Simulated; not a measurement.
**BaAlSn: scans of the energy surface**

The task, for BaAlSn: relax the cell, disturb the structure and relax it again and break the symmetry and see whether a relaxation comes back.

Computed with an electronic-structure code (DFT PBEsol, scalar-relativistic, plane waves, PAW, unless a step's input says otherwise).

3 further runs of the same task are left out: 3 that didn't finish.

## Step 1: The starting structure

The structure is hexagonal, space group P-6m2 (No. 187). The conventional cell has a = 4.697 Å, b = 4.697 Å, c = 5.177 Å, α = 90.00°, β = 90.00°, γ = 120.00°. Ba (site symmetry -6m2) is surrounded by 6 Sn at 3.75 Å and 6 Al at 3.75 Å. Al (site symmetry -6m2) is surrounded by 3 Sn at 2.71 Å. Sn (site symmetry -6m2) has 3 Al at 2.71 Å as nearest neighbours.

Coordinates:

```
CELL_PARAMETERS angstrom
4.69650 0.00000 0.00000
-2.34825 4.06729 0.00000
0.00000 0.00000 5.17744
ATOMIC_POSITIONS crystal
Ba 0.66667 0.33333 0.00000
Al 0.00000 0.00000 0.50000
Sn 0.33333 0.66667 0.50000
```

Source of the structure: the Materials Project (structure only).

## Step 2: Quick check of gap, pressure and forces

input.yaml

```yaml
crystal:
  lattice:
    - [4.6965041966, 0.0, 0.0]
    - [-2.3482520983, 4.0672919432, 0.0]
    - [0.0, 0.0, 5.177444]
  atoms:
    - { symbol: Ba, position: [0.66666667, 0.33333333, 0.0] }
    - { symbol: Al, position: [0.0, 0.0, 0.5] }
    - { symbol: Sn, position: [0.33333333, 0.66666667, 0.5] }
basis:
  ecutwfc: 420
kpoints:
  mp_grid: { grid: [6, 6, 4] }
hamiltonian:
  xc: pbesol
scf:
  occupations: { method: gaussian, width: 0.1 }
output:
  forces: true
  stress: true
  eigenvalues: true
```

Run with:

```bash
$ dft run input.yaml --threads 1 --pin off --max-ram 2560MiB --backend cpu --events-out ev --progress --plain --runs-dir out
```

Log (excerpt; [...] marks lines left out):

```text
Warning: RAYON_NUM_THREADS=1 ignored (pool sized by the plan → 1); use --threads N
[...]
Pseudopotentials: kind: paw
Pseudopotential: Ba, paw, valence charge 10, recommended cutoff 420 eV (normal), Ba.paw
Pseudopotential: Al, paw, valence charge 3, recommended cutoff 420 eV (normal), Al.paw
Pseudopotential: Sn, paw, valence charge 14, recommended cutoff 420 eV (normal), Sn.paw
Functional definition: PBEsol
[...]
Crystal: 3 atoms, lattice volume = 98.900 Å³
Basis set: ecut = 420 eV, 1907 PW (Γ), exchange–correlation on 64×64×72 points (8 copies of the dense FFT grid, shifted against one another)
Bands: 18, of which v1, the nominal top of the filled ones, is band 14 counted from 1 (13 counted from 0)
Symmetry: 12 space group operations
Space group: P-6m2 (ITA 187), of the structure as read, at distance tolerance 4.6e-5 Å
k-points: 21 of 144 (time reversal used)
[...]
SCF iter   1: F=—  HF=-12338.367504 eV  |F-HF|=—  |Δ(HF+E_count)|=         —  Δρ=3.08e-3  dr2=2.93e-2  ethr=1.77e-3  ⟨swp⟩=7.5  Hψ=2302  notcnv=0
[...]
SCF iter   7: F=-12338.357285 eV  HF=-12338.357285 eV  |F-HF|=2.54e-8  |Δ(HF+E_count)|=   2.26e-7  Δρ=4.91e-6  dr2=5.62e-8  ethr=3.70e-10  ⟨swp⟩=6.7  Hψ=2341  notcnv=0
[...]
SCF converged after 7 iterations
Free energy (F): -12338.357285 eV
[...]
E sigma→0 (E₀):  -12338.351172 eV
Entropy (-TS):   -0.012225 eV (-4.075 meV/atom)
Fermi energy:    7.560199 eV
[...]
--- Forces (eV/Å), atoms counted from 1 ---
  atom   1  Ba     0.00000000     0.00000000     0.00000000
  atom   2  Al     0.00000000    -0.00000000     0.00000000
  atom   3  Sn     0.00000000     0.00000000     0.00000000
[...]
--- Stress (GPa, compression-positive) ---
       -2.075482       0.000000       0.000000
        0.000000      -2.075482       0.000000
        0.000000       0.000000      -1.717556
  P = ⅓ Tr σ = -1.9562 GPa (-19.562 kbar)
--- Band table (eV; the first three rows and the last of 21) ---
  k-point 0: bands = ["-20.3388", "-13.4574", "-13.4574", "-13.3957", "-13.3870", "-13.3870", "-5.6185", "-5.4241", "-5.4241", "-1.2714", "6.5196", "6.5395", "6.5395", "7.2343", "7.7552", "10.0613", "10.0613", "11.0144"]
[...]
```

Run time: 10 s. Hardware: 1 thread of Intel Xeon at 2.50GHz (Skylake/Cascade Lake), shared host; peak memory 0.36 GiB.

Read-out: pressure -2.0 GPa, largest force 0.00 eV/Å, gap on this mesh none (metal). The gap decides the next run's mesh: 12×12×8 points.

## Step 3: Relaxing cell and atoms

Changes to input.yaml since step 2:

```diff
@@ -12,3 +12,3 @@
 kpoints:
-  mp_grid: { grid: [6, 6, 4] }
+  mp_grid: { grid: [12, 12, 8] }
 hamiltonian:
@@ -21 +21,10 @@
   eigenvalues: true
+  write_density: true
+  write_potential: true
+  elf: true
+  volumetric_format: npy
+relax:
+  adjacent_minimum: "off"
+  f_tol: 0.005
+  max_steps: 80
+  cell: { stress_tol: 0.05 }
```

Run with:

```bash
$ dft run input.yaml --threads 1 --pin off --max-ram 2560MiB --backend cpu --events-out ev --progress --plain --runs-dir out
```

Log:

```text
Warning: RAYON_NUM_THREADS=1 ignored (pool sized by the plan → 1); use --threads N
Engine: dft, x86_64-unknown-linux-gnu
[... 5 set-up lines as earlier in the session ...]
  exchange = pbesol_x
  correlation = pbesol_c
Crystal: 3 atoms, lattice volume = 98.900 Å³
Basis set: ecut = 420 eV, 1907 PW (Γ), exchange–correlation on 64×64×72 points (8 copies of the dense FFT grid, shifted against one another)
Bands: 18, of which v1, the nominal top of the filled ones, is band 14 counted from 1 (13 counted from 0)
[... 2 set-up lines as earlier in the session ...]
k-points: 95 of 1152 (time reversal used)
Non-local potential: Ba, projectors of the file, l = 0: 3, l = 1: 2, l = 2: 2, l = 3: 2
Non-local potential: Al, projectors of the file, l = 0: 2, l = 1: 2, l = 2: 1
Non-local potential: Sn, projectors of the file, l = 0: 2, l = 1: 2, l = 2: 2, l = 3: 2
PAW form: soft (Blöchl's): semilocal exchange-correlation on the pseudo side does not see the compensation charge
PAW frozen core: Ba, regenerated for the run's functional, and the local potential with it (the file was generated under x = pbe(κ = 0.804, μ = 0.2195149727645171), c = pbe(β = 0.06672455060314922))
PAW frozen core: Al, regenerated for the run's functional, and the local potential with it (the file was generated under x = pbe(κ = 0.804, μ = 0.2195149727645171), c = pbe(β = 0.06672455060314922))
PAW frozen core: Sn, regenerated for the run's functional, and the local potential with it (the file was generated under x = pbe(κ = 0.804, μ = 0.2195149727645171), c = pbe(β = 0.06672455060314922))
PAW one-centre angular grid: Ba, 194 points (default); XC on 64 Gauss nodes
PAW one-centre angular grid: Al, 110 points (default); XC on 64 Gauss nodes
PAW one-centre angular grid: Sn, 590 points (default); XC on 64 Gauss nodes
Initial density: superposition of atomic densities (neutral atoms: chi_scale 0, normalization atom), corrected by the library's trained network
Initial wavefunctions: pseudopotential atomic-orbital guess
Functional: x = pbesol(κ = 0.804, μ = 0.12345679012345678), c = pbesol(β = 0.046)
SCF iter   1: F=—  HF=-12338.367645 eV  |F-HF|=—  |Δ(HF+E_count)|=         —  Δρ=3.29e-3  dr2=3.54e-2  ethr=1.77e-3  ⟨swp⟩=7.5  Hψ=10485  notcnv=0
preconditioner: auto → Kerker (q_TF=auto, 2.197 Å⁻¹)  [metal: Δε(μ)=0.014 eV  Ē_g=9.770 eV  σ=0.100 eV  W_gap=0.08  n_scr=20 (ndim 8)  ℏωp=14.5 eV  f_vac=0.000  D(μ)=1.50/eV (n_scr^D=8)]
SCF iter   2: F=—  HF=-12338.360516 eV  |F-HF|=—  |Δ(HF+E_count)|=   7.13e-3  Δρ=2.19e-3  dr2=1.86e-2  ethr=1.31e-4  ⟨swp⟩=1.2  Hψ=2523  notcnv=0  defer=1
SCF iter   3: F=—  HF=-12338.355315 eV  |F-HF|=—  |Δ(HF+E_count)|=   5.20e-3  Δρ=4.91e-4  dr2=4.38e-4  ethr=6.90e-5  ⟨swp⟩=2.0  Hψ=2141  notcnv=0  defer=1
SCF iter   4: F=—  HF=-12338.355260 eV  |F-HF|=—  |Δ(HF+E_count)|=   5.52e-5  Δρ=1.95e-4  dr2=9.53e-5  ethr=1.62e-6  ⟨swp⟩=2.1  Hψ=2657  notcnv=0  defer=1
SCF iter   5: F=—  HF=-12338.355234 eV  |F-HF|=—  |Δ(HF+E_count)|=   2.56e-5  Δρ=1.11e-4  dr2=1.99e-5  ethr=3.53e-7  ⟨swp⟩=2.0  Hψ=2902  notcnv=0  defer=6
SCF iter   6: F=—  HF=-12338.355227 eV  |F-HF|=—  |Δ(HF+E_count)|=   7.96e-6  Δρ=2.11e-5  dr2=1.11e-6  ethr=7.39e-8  ⟨swp⟩=2.0  Hψ=2861  notcnv=0  defer=6
SCF iter   7: F=-12338.355226 eV  HF=-12338.355226 eV  |F-HF|=2.82e-8  |Δ(HF+E_count)|=   2.99e-7  Δρ=5.20e-6  dr2=6.39e-8  ethr=3.70e-10  ⟨swp⟩=9.6  Hψ=15320  notcnv=0
SCF 1 converged in 7 iterations: F = -12338.355226 eV  dr2 = 6.39e-8
relax step   1: F+E_penalty+E_count = -12338.35522619 eV  Δ(F+E_penalty+E_count) = +0.000e0 eV  max|allowed force component| = 5.127e-17 eV/Å  Δτ_max = 0.0000 Å  P = -2.016 GPa  Ω = 98.900 Å³  (7 SCF iters, dr2 threshold 1.00e-7 eV, accepted)
Crystal: 3 atoms, lattice volume = 93.983 Å³
Basis set: ecut = 420 eV, 1871 PW (Γ), exchange–correlation on 64×64×72 points (8 copies of the dense FFT grid, shifted against one another)
Initial density: handed on by an earlier stage of this run
Initial wavefunctions: those handed on with the density
iter 1 solved again at ethr=1.79e-5 eV; its pass at ethr=3.10e-3 eV (dr2=4.84e-3 eV) is discarded
SCF iter   1: F=—  HF=-12338.390931 eV  |F-HF|=—  |Δ(HF+E_count)|=         —  Δρ=1.66e-3  dr2=5.18e-3  ethr=1.79e-5  ⟨swp⟩=2.1  Hψ=12917  notcnv=0
preconditioner: auto → Kerker (q_TF=auto, 2.216 Å⁻¹)  [metal: Δε(μ)=0.013 eV  Ē_g=9.866 eV  σ=0.100 eV  W_gap=0.07  n_scr=20 (ndim 8)  ℏωp=14.8 eV  f_vac=0.000  D(μ)=1.44/eV (n_scr^D=8)]
SCF iter   2: F=—  HF=-12338.389642 eV  |F-HF|=—  |Δ(HF+E_count)|=   1.29e-3  Δρ=1.02e-3  dr2=1.89e-3  ethr=1.79e-5  ⟨swp⟩=1.9  Hψ=2711  notcnv=0
SCF iter   3: F=—  HF=-12338.389057 eV  |F-HF|=—  |Δ(HF+E_count)|=   5.86e-4  Δρ=2.41e-4  dr2=1.47e-4  ethr=7.00e-6  ⟨swp⟩=2.0  Hψ=1995  notcnv=0
SCF iter   4: F=—  HF=-12338.389011 eV  |F-HF|=—  |Δ(HF+E_count)|=   4.57e-5  Δρ=6.90e-5  dr2=1.17e-5  ethr=5.43e-7  ⟨swp⟩=2.9  Hψ=2847  notcnv=0
SCF iter   5: F=—  HF=-12338.389008 eV  |F-HF|=—  |Δ(HF+E_count)|=   2.69e-6  Δρ=1.64e-5  dr2=6.22e-7  ethr=4.33e-8  ⟨swp⟩=2.2  Hψ=2245  notcnv=0
SCF iter   6: F=-12338.389008 eV  HF=-12338.389008 eV  |F-HF|=1.29e-8  |Δ(HF+E_count)|=   1.25e-7  Δρ=3.74e-6  dr2=3.21e-8  ethr=1.11e-9  ⟨swp⟩=11.1  Hψ=14916  notcnv=0
SCF 2 converged in 6 iterations: F = -12338.389008 eV  dr2 = 3.21e-8
relax step   2: F+E_penalty+E_count = -12338.38900816 eV  Δ(F+E_penalty+E_count) = -3.378e-2 eV  max|allowed force component| = 7.671e-17 eV/Å  Δτ_max = 0.0000 Å  P = -0.049 GPa  Ω = 93.983 Å³  energy of the carried Pulay correction = +5.145e-4 eV  (6 SCF iters, dr2 threshold 3.00e-7 eV, accepted)
Crystal: 3 atoms, lattice volume = 93.671 Å³
iter 1 solved again at ethr=6.63e-7 eV; its pass at ethr=3.10e-3 eV (dr2=1.79e-4 eV) is discarded
SCF iter   1: F=—  HF=-12338.390230 eV  |F-HF|=—  |Δ(HF+E_count)|=         —  Δρ=2.88e-4  dr2=2.17e-4  ethr=6.63e-7  ⟨swp⟩=3.5  Hψ=12398  notcnv=0
preconditioner: auto → Kerker (q_TF=auto, 2.217 Å⁻¹)  [metal: Δε(μ)=0.048 eV  Ē_g=9.861 eV  σ=0.100 eV  W_gap=0.26  n_scr=20 (ndim 8)  ℏωp=14.9 eV  f_vac=0.000  D(μ)=1.43/eV (n_scr^D=8)]
SCF iter   2: F=—  HF=-12338.390179 eV  |F-HF|=—  |Δ(HF+E_count)|=   5.12e-5  Δρ=1.88e-4  dr2=1.02e-4  ethr=6.63e-7  ⟨swp⟩=1.1  Hψ=1717  notcnv=0
SCF iter   3: F=—  HF=-12338.390147 eV  |F-HF|=—  |Δ(HF+E_count)|=   3.15e-5  Δρ=3.15e-5  dr2=1.52e-6  ethr=3.77e-7  ⟨swp⟩=2.0  Hψ=2132  notcnv=0
SCF iter   4: F=-12338.390147 eV  HF=-12338.390147 eV  |F-HF|=1.07e-7  |Δ(HF+E_count)|=   7.16e-8  Δρ=1.12e-5  dr2=2.00e-7  ethr=1.11e-9  ⟨swp⟩=11.9  Hψ=15872  notcnv=0
SCF 3 converged in 4 iterations: F = -12338.390147 eV  dr2 = 2.00e-7
  Residual-converged pass: ⟨swp⟩=1.0  Hψ=2092  notcnv=0  max |occ|·‖R‖ = 7.0e-9 eV (tolerance 1.0e-8 eV)  dr2=2.00e-7  dr2_onsite=1.94e-8  max |Δocc| = 7.7e-11
relax step   3: F+E_penalty+E_count = -12338.39014702 eV  Δ(F+E_penalty+E_count) = -1.139e-3 eV  max|allowed force component| = 9.522e-17 eV/Å  Δτ_max = 0.0000 Å  P = -0.001 GPa  Ω = 93.671 Å³  energy of the carried Pulay correction = +5.494e-4 eV  (4 SCF iters, dr2 threshold 3.00e-7 eV, accepted)
Crystal: 3 atoms, lattice volume = 93.603 Å³
iter 1 solved again at ethr=7.16e-8 eV; its pass at ethr=3.10e-3 eV (dr2=1.93e-5 eV) is discarded
SCF iter   1: F=—  HF=-12338.390251 eV  |F-HF|=—  |Δ(HF+E_count)|=         —  Δρ=9.13e-5  dr2=2.23e-5  ethr=7.16e-8  ⟨swp⟩=3.5  Hψ=12310  notcnv=0
preconditioner: auto → Kerker (q_TF=auto, 2.218 Å⁻¹)  [metal: Δε(μ)=0.051 eV  Ē_g=9.861 eV  σ=0.100 eV  W_gap=0.28  n_scr=20 (ndim 8)  ℏωp=14.9 eV  f_vac=0.000  D(μ)=1.43/eV (n_scr^D=8)]
SCF iter   2: F=—  HF=-12338.390235 eV  |F-HF|=—  |Δ(HF+E_count)|=   1.56e-5  Δρ=6.05e-5  dr2=1.07e-5  ethr=7.16e-8  ⟨swp⟩=1.0  Hψ=1715  notcnv=0
SCF iter   3: F=—  HF=-12338.390232 eV  |F-HF|=—  |Δ(HF+E_count)|=   3.21e-6  Δρ=1.02e-5  dr2=1.43e-7  ethr=3.98e-8  ⟨swp⟩=2.0  Hψ=2134  notcnv=0
SCF iter   4: F=-12338.390232 eV  HF=-12338.390232 eV  |F-HF|=5.59e-9  |Δ(HF+E_count)|=   5.91e-9  Δρ=2.51e-6  dr2=1.20e-8  ethr=7.89e-11  ⟨swp⟩=10.8  Hψ=14336  notcnv=0
SCF 4 converged in 4 iterations: F = -12338.390232 eV  dr2 = 1.20e-8
relax step   4: F+E_penalty+E_count = -12338.39023228 eV  Δ(F+E_penalty+E_count) = -8.525e-5 eV  max|allowed force component| = 1.542e-18 eV/Å  Δτ_max = 0.0000 Å  P = -0.001 GPa  Ω = 93.603 Å³  energy of the carried Pulay correction = +5.571e-4 eV  (4 SCF iters, dr2 threshold 2.13e-8 eV, accepted)
Initial wavefunctions: pseudopotential atomic-orbital guess (no wavefunctions were taken with the density)
iter 1 solved again at ethr=4.39e-7 eV; its pass at ethr=3.10e-3 eV (dr2=1.19e-4 eV) is discarded
SCF iter   1: F=—  HF=-12338.389769 eV  |F-HF|=—  |Δ(HF+E_count)|=         —  Δρ=3.16e-5  dr2=1.65e-7  ethr=4.39e-7  ⟨swp⟩=3.3  Hψ=15055  notcnv=0
eigensolver tolerance schedule: the retry pair's looser diagonalisation over-reported the residual by 716.40 of it (diagonalisation noise at 0.11 of the residual, at the tolerance the schedule requests for it); recorded, not acted on — ethr = c·dr2/N_el stays at c = 1.0e-1
preconditioner: auto → Kerker (q_TF=auto, 2.218 Å⁻¹)  [metal: Δε(μ)=0.051 eV  Ē_g=9.860 eV  σ=0.100 eV  W_gap=0.28  n_scr=20 (ndim 8)  ℏωp=14.9 eV  f_vac=0.000  D(μ)=1.43/eV (n_scr^D=8)]
SCF iter   2: F=—  HF=-12338.389760 eV  |F-HF|=—  |Δ(HF+E_count)|=   9.15e-6  Δρ=1.58e-5  dr2=4.65e-8  ethr=6.12e-10  ⟨swp⟩=2.5  Hψ=3068  notcnv=0
SCF iter   3: F=—  HF=-12338.389760 eV  |F-HF|=—  |Δ(HF+E_count)|=   7.97e-8  Δρ=3.39e-6  dr2=5.85e-9  ethr=1.72e-10  ⟨swp⟩=2.1  Hψ=2894  notcnv=0
SCF iter   4: F=—  HF=-12338.389760 eV  |F-HF|=—  |Δ(HF+E_count)|=   2.14e-9  Δρ=3.56e-7  dr2=2.86e-10  ethr=2.17e-11  ⟨swp⟩=2.0  Hψ=2137  notcnv=0
SCF iter   5: F=—  HF=-12338.389760 eV  |F-HF|=—  |Δ(HF+E_count)|=  2.91e-11  Δρ=1.39e-7  dr2=5.86e-11  ethr=1.06e-12  ⟨swp⟩=2.6  Hψ=2872  notcnv=0
SCF iter   6: F=-12338.389760 eV  HF=-12338.389760 eV  |F-HF|=0.00e0  |Δ(HF+E_count)|=  9.09e-12  Δρ=3.33e-8  dr2=2.40e-12  ethr=1.00e-12  ⟨swp⟩=6.5  Hψ=8382  notcnv=0
SCF 5 converged in 6 iterations: F = -12338.389760 eV  dr2 = 2.40e-12
relax step   5: F+E_penalty+E_count = -12338.38976029 eV  Δ(F+E_penalty+E_count) = +4.720e-4 eV  max|allowed force component| = 0.000e0 eV/Å  Δτ_max = 0.0000 Å  P = -0.006 GPa  Ω = 93.603 Å³  stress off target by 1.22e-2 GPa  SCF on the basis re-selected at this cell (its energy is not comparable with the rows above)  (6 SCF iters)
basis re-selected at this cell: Δ(F+E_penalty+E_count) = +4.720e-4 eV, ΔP = -0.005 GPa vs the last step (what re-selecting the basis moved, of the pressure what is left beyond the Pulay correction that the steps carried, after the strain that the cell walked since its last selection, with what the two solves' SCF thresholds leave and, on support functions, any second-order correction that the steps lacked; it is no measure of the basis error at this ecutwfc). This SCF's stress stands 1.22e-2 GPa from its target on what of the cell is left free (relax.cell.stress_tol is 5.00e-2 GPa) and its largest allowed force component is 0.00e0 eV/Å (relax.f_tol is 5.00e-3 eV/Å): within both
SCF converged after 6 iterations
Free energy (F): -12338.389760 eV
Harris-Foulkes:  -12338.389760 eV  (|F-HF|=0.00e0)
Internal energy: -12338.382604 eV  (E = F + TS)
E sigma→0 (E₀):  -12338.386182 eV
Entropy (-TS):   -0.007157 eV (-2.386 meV/atom)
Fermi energy:    8.200826 eV
--- Per-component energies (eV) ---
  E_band       = -156.170326
  E_kinetic    = 379.065953
  E_local      = -1490.583098  (includes V_loc(G=0)·N_el)
  E_nonlocal   = 38.736932
  E_hartree    = 788.131429
  E_xc         = -584.646146
  E_vxc        = -260.851334  (∫ρ·V_xc dr)
  E_paw        = -9662.375765  (= ΣΔE_a)
  E_vpaw       = -398.801617  (= ΣTr[D̂ρ^β])
  E_aug_tail   = -0.000005  (compensation charges beyond the density's cutoff)
  E_ewald      = -1807.167315
  E_core_change = 0.455412  (= ΣΔE_core)
  E_smearing   = -0.007157  (= −TS)
  E_closure    = -0.000000  (closes the sum)
  Σ components = -12338.389760   (vs F -12338.389760, Δ=0.00e0)
--- Forces (eV/Å), atoms counted from 1 ---
  atom   1  Ba     0.00000000     0.00000000     0.00000000
  atom   2  Al     0.00000000     0.00000000     0.00000000
  atom   3  Sn     0.00000000     0.00000000     0.00000000
  max |Σ_I F_I| component: 0.00e0 eV/Å
--- Stress (GPa, compression-positive) ---
       -0.002454       0.000000       0.000000
        0.000000      -0.002454       0.000000
        0.000000       0.000000      -0.012194
  P = ⅓ Tr σ = -0.0057 GPa (-0.057 kbar)
--- Band table (eV; the first three rows and the last of 95) ---
  k-point 0: bands = ["-19.6069", "-12.9371", "-12.9371", "-12.8661", "-12.8563", "-12.8563", "-4.9346", "-4.6961", "-4.6961", "-0.9137", "7.0268", "7.0268", "7.1227", "7.9216", "8.3557", "10.6684", "10.6684", "11.6816"]
  k-point 1: bands = ["-19.6062", "-12.9370", "-12.9370", "-12.8658", "-12.8565", "-12.8565", "-4.9770", "-4.6942", "-4.6942", "-0.8088", "6.5173", "7.0746", "7.0746", "8.1538", "8.7582", "10.2204", "10.2204", "11.7235"]
  k-point 2: bands = ["-19.6047", "-12.9369", "-12.9369", "-12.8651", "-12.8568", "-12.8568", "-5.0740", "-4.6895", "-4.6895", "-0.5487", "5.6864", "7.2004", "7.2004", "8.3417", "9.5774", "9.6787", "9.6787", "11.0564"]
  k-point 94: bands = ["-19.5812", "-12.9340", "-12.9316", "-12.8605", "-12.8573", "-12.8569", "-4.9852", "-4.9103", "-4.8935", "0.7072", "2.5733", "5.4527", "7.1262", "7.7626", "10.9759", "11.3641", "11.9195", "12.5530"]
--- Relaxed structure (4 steps of the walk, 4 accepted, 1 SCFs on fresh bases) ---
  F+E_penalty+E_count = -12338.38976029 eV   max|allowed force component| = 0.000e0 eV/Å   (the final SCF, on the basis selected at the relaxed cell)
  cell:  # Å, volume = 93.6027 Å³
    - [4.623826871923751, 0.0, 0.0]
    - [-2.3119134359618756, 4.004351533787104, 0.0]
    - [0.0, 0.0, 5.05538808484723]
  atoms:
    - { symbol: Ba, position: [0.6666666666666666, 0.33333333333333326, 0.0] }
    - { symbol: Al, position: [-3.3389656220659977e-34, -3.7618257210646997e-34, 0.49999999999999994] }
    - { symbol: Sn, position: [0.33333333333333326, 0.6666666666666665, 0.49999999999999994] }
```

Wall time 3.5 min (1 thread of Intel Xeon at 2.50GHz (Skylake/Cascade Lake), shared host); peak memory 0.49 GiB.

The steps of the relaxation:

```
step  energy from step 1 (eV/cell)  largest force component (eV/Å)  pressure (GPa)  volume (Å³)
   1                        0.0000                          0.0000           -2.02        98.90
   2                       -0.0338                          0.0000           -0.05        93.98
   3                       -0.0349                          0.0000            0.00        93.67
   4                       -0.0350                          0.0000            0.00        93.60
   5                       -0.0345                          0.0000           -0.01        93.60
```

Step 1 is the start. Step 5 repeats the geometry before it on a plane-wave basis chosen anew for that cell, so its energy need not be comparable with the rows above.

|  | before | after | change |
| --- | --- | --- | --- |
| a (Å) | 4.697 | 4.624 | -1.5 % |
| b (Å) | 4.697 | 4.624 | -1.5 % |
| c (Å) | 5.177 | 5.055 | -2.4 % |
| volume (Å³/atom) | 32.97 | 31.20 | -5.4 % |
| shortest distance (Å) | 2.712 | 2.670 | -1.5 % |
| space group (0.01 Å) | P-6m2 | P-6m2 | same |

The run keeps the 12 symmetry operations of the start, so it could not have lowered the symmetry.

Density in a lattice plane of the grid's cell (edges 4.62 and 4.62 Å, at 0.500 of the third edge), which holds Al and Sn.

Ten even steps from '0' (0.03 e/Å³) to '9' (15.54 e/Å³):
```
000000000000000000000000
000000000000000000000000
000000000011000000000000
000000012222100000000000
000000135653100000000000
000001369863100000000000
000012589741000000000000
000013576420000000000000
000012332100000000000000
000001110000000000000000
000000000000000000000000
000000000000000000000000
000000000000000000000000
000000000000000000000000
000000000000000000000000
000000000000000000000000
000000000000000000000000
000000000000000000000000
000000000000000000000000
000000000000000000000000
```
Columns run along the first of these edges and rows up along the second, over one cell in 24 and 20 even steps from the bottom left corner. Atoms in the plane (fractional): Al at (1.00, 1.00), Sn at (0.33, 0.67).

ELF in the same plane.

Values, 12 rows by 12 columns:
```
0.05 0.42 0.81 0.67 0.39 0.33 0.33 0.39 0.66 0.80 0.40 0.03
0.47 0.81 0.67 0.35 0.26 0.19 0.26 0.35 0.67 0.81 0.47 0.14
0.71 0.67 0.35 0.18 0.01 0.02 0.18 0.35 0.67 0.71 0.51 0.51
0.60 0.39 0.26 0.01 0.00 0.01 0.26 0.39 0.60 0.51 0.41 0.51
0.45 0.33 0.19 0.02 0.01 0.19 0.33 0.45 0.41 0.29 0.29 0.41
0.39 0.33 0.26 0.18 0.26 0.33 0.40 0.35 0.21 0.15 0.21 0.35
0.45 0.39 0.35 0.35 0.39 0.45 0.35 0.18 0.10 0.10 0.18 0.35
0.59 0.66 0.67 0.67 0.60 0.41 0.21 0.10 0.07 0.10 0.21 0.41
0.71 0.80 0.81 0.71 0.51 0.29 0.15 0.10 0.10 0.15 0.29 0.51
0.46 0.40 0.47 0.51 0.41 0.29 0.21 0.18 0.21 0.29 0.41 0.51
0.01 0.03 0.14 0.51 0.51 0.41 0.35 0.35 0.41 0.51 0.51 0.15
0.39 0.05 0.47 0.71 0.60 0.45 0.39 0.45 0.59 0.71 0.46 0.01
```
Columns run along the first of these edges and rows up along the second, over one cell in 12 and 12 even steps from the bottom left corner. Atoms in the plane (fractional): Al at (1.00, 1.00), Sn at (0.33, 0.67).

Both are smooth fields of the valence electrons: close to the nuclei they are not physical.

Maxima of ELF outside the ion cores: 0.82 on the Al–Sn line, 1.0 Å from Al; 0.75 beside Al, off the lines to its neighbours, 1.2 Å from Al; 0.61 beside Sn, off the lines to its neighbours, 1.6 Å from Sn.

(Continued in part 2 of 2.)
